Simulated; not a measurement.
# CH₃F₃SSi: a spread of methods and bases, part 2 of 2

Gaussian basis; the settings change from run to run.

## Step 6: rPW86-PBE/def2-mTZVPP

This run has atoms shaken by 0.15 Å, density fitting with cc-pVTZ-jkfit, D3(BJ) dispersion, high accuracy.

in.yaml reads:

```yaml
crystal:
  periodic: [false, false, false]
  atoms:
    - {symbol: C, position_ang: [-0.125466, -1.275791, 0.831772]}
    - {symbol: S, position_ang: [1.300573, -0.453807, -0.193288]}
    - {symbol: Si, position_ang: [0.123713, 0.879379, -0.827191]}
    - {symbol: F, position_ang: [-0.787817, 0.514828, -1.784309]}
    - {symbol: F, position_ang: [1.356810, 1.944501, -1.865802]}
    - {symbol: F, position_ang: [-0.603494, 1.956535, 0.152641]}
    - {symbol: H, position_ang: [0.277739, -2.366094, 1.406211]}
    - {symbol: H, position_ang: [-0.769648, -1.568835, 0.210851]}
    - {symbol: H, position_ang: [-0.789398, -0.740798, 1.507118]}
basis:
  gaussian: {orbitals: def2-mTZVPP, fitting: {mean_field: cc-pVTZ-jkfit}}
hamiltonian: {xc: {name: rPW86-PBE}, dispersion: d3bj}
accuracy: high
output: {forces: true}
```

Command:

```console
dft run in.yaml --threads 4 --pin off --events-out ev --progress --plain --max-ram 10444MiB
```

Log, shortened:

```text
Functional definition: rPW86-PBE
  name "rPW86-PBE"
  cite "Murray, Lee & Langreth, J. Chem. Theory Comput. 5, 2754 (2009) doi:10.1021/ct900365q"
  cite "Perdew, Burke & Ernzerhof, Phys. Rev. Lett. 77, 3865 (1996) doi:10.1103/PhysRevLett.77.3865"
  parent pbe
[...]
648 factors; integrals over basis functions are off by at most 2.4e-1 eV
[...]
mean field -27988.66151981 eV, -1028.5643394567 hartree, gradient 7.3e-8 eV, S^2 0.000000; 0 other end points of the search recorded, 0 dependent functions left out
[...]
reference -27988.66153283 eV, -1028.5643399355 hartree; 33, 33 occupied and 127, 127 virtual orbitals, 648 factors
Total energy: -27988.87274502 eV, -1028.5721018403 hartree
Atom 0 at    -0.125466    -1.275791     0.831772 Å, force     5.473895    -1.482027     5.674909 eV/Å
Atom 1 at     1.300573    -0.453807    -0.193288 Å, force     2.526747    -4.152900     3.392830 eV/Å
Atom 2 at     0.123713     0.879379    -0.827191 Å, force     9.529286    11.072880     5.915233 eV/Å
Atom 3 at    -0.787817     0.514828    -1.784309 Å, force   -10.759809    -4.238672   -10.600517 eV/Å
Atom 4 at     1.356810     1.944501    -1.865802 Å, force    -2.337457    -1.997488     2.152852 eV/Å
Atom 5 at    -0.603494     1.956535     0.152641 Å, force     0.289868    -0.618762    -0.032312 eV/Å
Atom 6 at     0.277739    -2.366094     1.406211 Å, force    -0.812989     3.387339    -1.558388 eV/Å
Atom 7 at    -0.769648    -1.568835     0.210851 Å, force    -4.883653    -2.915116    -5.725384 eV/Å
Atom 8 at    -0.789398    -0.740798     1.507118 Å, force     0.974111     0.944747     0.780777 eV/Å
Dipole moment:    -0.405365    -0.864542     0.499897 e Å
```

Wall time 9.5 s (4 threads of Arm Neoverse V1, shared host).

Largest force 15.761 eV/Å, dipole 5.18 D.

## Step 7: wB97X-V/aug-cc-pVTZ

Options: atoms shaken by 0.15 Å, a grid of angular degree 11, the search for lower states set to light.

in.yaml reads:

```yaml
crystal:
  periodic: [false, false, false]
  atoms:
    - {symbol: C, position_ang: [-0.304245, -1.313228, 0.921216]}
    - {symbol: S, position_ang: [1.210871, -0.434726, 0.179269]}
    - {symbol: Si, position_ang: [0.087385, 0.973726, -0.680136]}
    - {symbol: F, position_ang: [-0.579366, 0.740166, -1.871708]}
    - {symbol: F, position_ang: [1.040392, 2.015359, -1.791815]}
    - {symbol: F, position_ang: [-0.424909, 2.055465, 0.432673]}
    - {symbol: H, position_ang: [0.523357, -2.035535, 1.339552]}
    - {symbol: H, position_ang: [-0.948859, -1.730604, 0.479278]}
    - {symbol: H, position_ang: [-0.438380, -0.451271, 1.493356]}
basis:
  gaussian: {orbitals: aug-cc-pVTZ, final_grid: {core_spheres: 5, valence_spheres: 4, degree: 11}}
hamiltonian: {xc: {name: wB97X-V}}
scf: {lower_state_search: light}
```

The command is unchanged.

Log, shortened:

```text
Functional definition: wB97X-V
  name "wB97X-V"
  cite "Mardirossian & Head-Gordon, Phys. Chem. Chem. Phys. 16, 9904 (2014) doi:10.1039/C3CP54374A"
  cite "Becke, J. Chem. Phys. 107, 8554 (1997) doi:10.1063/1.475007"
  cite "Vydrov & Van Voorhis, J. Chem. Phys. 133, 244103 (2010) doi:10.1063/1.3521275"
[...]
      + integral(e_c_pw_opposite_spin*poly(b97_u_opposite, cos0, cos1)) + vv10(b, c)
1699 factors; their error is unknown
474 factors; integrals over basis functions are off by at most 1.7e-5 eV
[...]
mean field -27949.37249856 eV, -1027.1204945571 hartree, gradient 4.3e-5 eV, S^2 0.000000; 0 other end points of the search recorded, 0 dependent functions left out
reference -27949.37249534 eV, -1027.1204944388 hartree; 33, 33 occupied and 320, 320 virtual orbitals, 1699 factors
Total energy: -27949.37249534 eV, -1027.1204944388 hartree
```

It took 11 s on 4 threads of Arm Neoverse V1, shared host; peak memory 1.3 GiB.

## Step 8: PBE0-DH/def2-TZVPP

This run has high accuracy.

in.yaml reads:

```yaml
crystal:
  periodic: [false, false, false]
  atoms:
    - {symbol: C, position_ang: [-0.095859, -1.217996, 0.908989]}
    - {symbol: S, position_ang: [1.288349, -0.400151, 0.047832]}
    - {symbol: Si, position_ang: [0.208706, 1.123045, -0.868284]}
    - {symbol: F, position_ang: [-0.914785, 0.580411, -1.833556]}
    - {symbol: F, position_ang: [1.194780, 2.015836, -1.706551]}
    - {symbol: F, position_ang: [-0.542286, 2.046595, 0.166870]}
    - {symbol: H, position_ang: [0.343327, -2.056466, 1.447216]}
    - {symbol: H, position_ang: [-0.828999, -1.594908, 0.198124]}
    - {symbol: H, position_ang: [-0.564833, -0.542567, 1.622259]}
basis:
  gaussian: {orbitals: def2-TZVPP}
hamiltonian: {xc: {name: PBE0-DH}}
accuracy: high
output: {forces: true}
```

The command is unchanged.

Log, shortened:

```text
Functional definition: PBE0-DH
  name "PBE0-DH"
  cite "Brémond & Adamo, J. Chem. Phys. 135, 024106 (2011) doi:10.1063/1.3604569"
  cite "Perdew, Burke & Ernzerhof, Phys. Rev. Lett. 77, 3865 (1996) doi:10.1103/PhysRevLett.77.3865"
[...]
4274 factors; integrals over basis functions are off by at most 3.7e-8 eV
[...]
mean field -27938.72565330 eV, -1026.7292302103 hartree, gradient 3.1e-8 eV, S^2 0.000000; 0 other end points of the search recorded, 0 dependent functions left out
14 core orbitals not correlated: weight in the atoms' cores, before any rotation towards them, 1.000 or more for the frozen orbitals, at most 0.000 for the correlated occupied ones
reference -27938.72565514 eV, -1026.7292302778 hartree; 19, 19 occupied and 217, 217 virtual orbitals, 4274 factors
second order -39.51597410 eV of doubles, -0.00000000 eV of singles
[...]
Total energy: -27943.66515190 eV, -1026.9107534357 hartree
Atom 0 at    -0.095859    -1.217996     0.908989 Å, force    -0.011872    -0.018681     0.015964 eV/Å
Atom 1 at     1.288349    -0.400151     0.047832 Å, force    -0.178065     0.040096     0.004151 eV/Å
Atom 2 at     0.208706     1.123045    -0.868284 Å, force    -0.099178     0.143358    -0.086660 eV/Å
Atom 3 at    -0.914785     0.580411    -1.833556 Å, force     0.226797     0.113298     0.194164 eV/Å
Atom 4 at     1.194780     2.015836    -1.706551 Å, force    -0.205386    -0.176052     0.167372 eV/Å
Atom 5 at    -0.542286     2.046595     0.166870 Å, force     0.151099    -0.184225    -0.212542 eV/Å
Atom 6 at     0.343327    -2.056466     1.447216 Å, force    -0.058824     0.117961    -0.076516 eV/Å
Atom 7 at    -0.828999    -1.594908     0.198124 Å, force     0.106008     0.055131     0.095617 eV/Å
Atom 8 at    -0.564833    -0.542567     1.622259 Å, force     0.069421    -0.090885    -0.101550 eV/Å
Dipole moment:    -0.104572    -0.409272     0.320370 e Å
```

Run time: 64 s. Hardware: 4 threads of Arm Neoverse V1, shared host; peak memory 1.9 GiB.

Largest force 0.319 eV/Å, dipole 2.55 D.

## Step 9: revPBE0/def2-mTZVP

This run has D3(BJ) with three-body dispersion.

in.yaml, as its differences from that of step 8:

```diff
@@ -13,5 +13,4 @@
 basis:
-  gaussian: {orbitals: def2-TZVPP}
-hamiltonian: {xc: {name: PBE0-DH}}
-accuracy: high
+  gaussian: {orbitals: def2-mTZVP}
+hamiltonian: {xc: {name: revPBE0}, dispersion: d3bjatm}
 output: {forces: true}
```

Same command.

Log, shortened:

```text
Functional definition: revPBE0
  name "revPBE0"
  cite "Zhang & Yang, Phys. Rev. Lett. 80, 890 (1998) doi:10.1103/PhysRevLett.80.890"
  cite "Adamo & Barone, J. Chem. Phys. 110, 6158 (1999) doi:10.1063/1.478522"
  cite "Perdew, Burke & Ernzerhof, Phys. Rev. Lett. 77, 3865 (1996) doi:10.1103/PhysRevLett.77.3865"
[...]
1095 factors; integrals over basis functions are off by at most 1.0e-3 eV
[...]
mean field -27951.79189321 eV, -1027.2094056706 hartree, gradient 6.8e-6 eV, S^2 0.000000; 0 other end points of the search recorded, 0 dependent functions left out
[...]
reference -27951.79192755 eV, -1027.2094069324 hartree; 33, 33 occupied and 96, 96 virtual orbitals, 1095 factors
Total energy: -27952.24107033 eV, -1027.2259126250 hartree
Atom 0 at    -0.095859    -1.217996     0.908989 Å, force    -0.176340    -0.107653     0.112425 eV/Å
Atom 1 at     1.288349    -0.400151     0.047832 Å, force     0.367944     0.009589    -0.076109 eV/Å
Atom 2 at     0.208706     1.123045    -0.868284 Å, force     0.157145    -0.194115     0.112808 eV/Å
Atom 3 at    -0.914785     0.580411    -1.833556 Å, force    -0.317594    -0.167468    -0.280955 eV/Å
Atom 4 at     1.194780     2.015836    -1.706551 Å, force     0.276471     0.260241    -0.242217 eV/Å
Atom 5 at    -0.542286     2.046595     0.166870 Å, force    -0.207889     0.264588     0.307594 eV/Å
Atom 6 at     0.343327    -2.056466     1.447216 Å, force    -0.050102    -0.000510     0.009374 eV/Å
Atom 7 at    -0.828999    -1.594908     0.198124 Å, force    -0.021938    -0.020588     0.043927 eV/Å
Atom 8 at    -0.564833    -0.542567     1.622259 Å, force    -0.027698    -0.044084     0.013153 eV/Å
Dipole moment:    -0.128664    -0.401357     0.319088 e Å
```

Wall time 2.1 s (4 threads of Arm Neoverse V1, shared host).

Largest force 0.456 eV/Å, dipole 2.54 D.

## Step 10: r2SCAN0/def2-TZVP

Options: a point charge of 1.00 e beside it.

in.yaml, as its differences from that of step 9:

```diff
@@ -13,4 +13,3 @@
 basis:
-  gaussian: {orbitals: def2-mTZVP}
-hamiltonian: {xc: {name: revPBE0}, dispersion: d3bjatm}
-output: {forces: true}
+  gaussian: {orbitals: def2-TZVP, point_charges: [{charge: 1.00, position_ang: [4.080, 0.359, -0.532]}]}
+hamiltonian: {xc: {name: r2SCAN0}}
```

Same command.

Log, shortened:

```text
Functional definition: r2SCAN0
  name "r2SCAN0"
  cite "Bursch, Neugebauer, Ehlert & Grimme, J. Chem. Phys. 156, 134105 (2022) doi:10.1063/5.0086040"
  cite "Furness, Kaplan, Ning, Perdew & Sun, J. Phys. Chem. Lett. 11, 8208 (2020) doi:10.1021/acs.jpclett.0c02405"
  cite "Furness, Kaplan, Ning, Perdew & Sun, J. Phys. Chem. Lett. 11, 9248 (2020) doi:10.1021/acs.jpclett.0c03077"
  parent r2scan
[...]
1319 factors; their error is unknown
[...]
mean field -27954.69495103 eV, -1027.3160910775 hartree, gradient 6.7e-5 eV, S^2 0.000000; 0 other end points of the search recorded, 0 dependent functions left out
reference -27954.69495871 eV, -1027.3160913597 hartree; 33, 33 occupied and 183, 183 virtual orbitals, 1319 factors
Total energy: -27954.69495871 eV, -1027.3160913597 hartree
```

Run time: 4.7 s. Hardware: 4 threads of Arm Neoverse V1, shared host.

## Step 11: The runs in one table

| level | charge | multiplicity | geometry | functions | energy (eV) | time |
| --- | --- | --- | --- | --- | --- | --- |
| PBE/def2-TZVP | 0 | 1 | relaxed | 216 | -27942.804 | 2.6 s |
| wPBEh/def2-TZVP | 0 | 3 | relaxed | 216 | -27941.044 | 15 s |
| PBEsol/aug-cc-pVTZ | 1 | 2 | relaxed, point charge | 353 | -27871.057 | 64 s |
| B2GP-PLYP/def2-TZVP | -1 | 2 | shaken | 216 | -27940.923 | 2 min |
| rPW86-PBE/def2-mTZVPP | 0 | 1 | shaken | 160 | -27988.873 | 9.5 s |
| wB97X-V/aug-cc-pVTZ | 0 | 1 | shaken | 353 | -27949.372 | 11 s |
| PBE0-DH/def2-TZVPP | 0 | 1 | relaxed | 250 | -27943.665 | 64 s |
| revPBE0/def2-mTZVP | 0 | 1 | relaxed | 129 | -27952.241 | 2.1 s |
| r2SCAN0/def2-TZVP | 0 | 1 | relaxed, point charge | 216 | -27954.695 | 4.7 s |

## Step 12: Results

What follows sums up all 2 parts.

```
                                         quantity                       value
                                             runs                           9
                                         quickest   revPBE0/def2-mTZVP, 2.1 s
                                          slowest  B2GP-PLYP/def2-TZVP, 2 min
spread of total energies, same state and geometry                      9.4 eV
                  dipole, same state and geometry              2.54 to 2.55 D
```

**Reading.** B2GP-PLYP/def2-TZVP took 59 times as long as revPBE0/def2-mTZVP. The jobs differ in tasks and options as well as level. At the PBE0-D4/def2-TZVP geometry and in the same state, runs without warnings or point charges leave forces up to 0.46 eV/Å (revPBE0/def2-mTZVP), against 15.8 eV/Å where the atoms were moved.
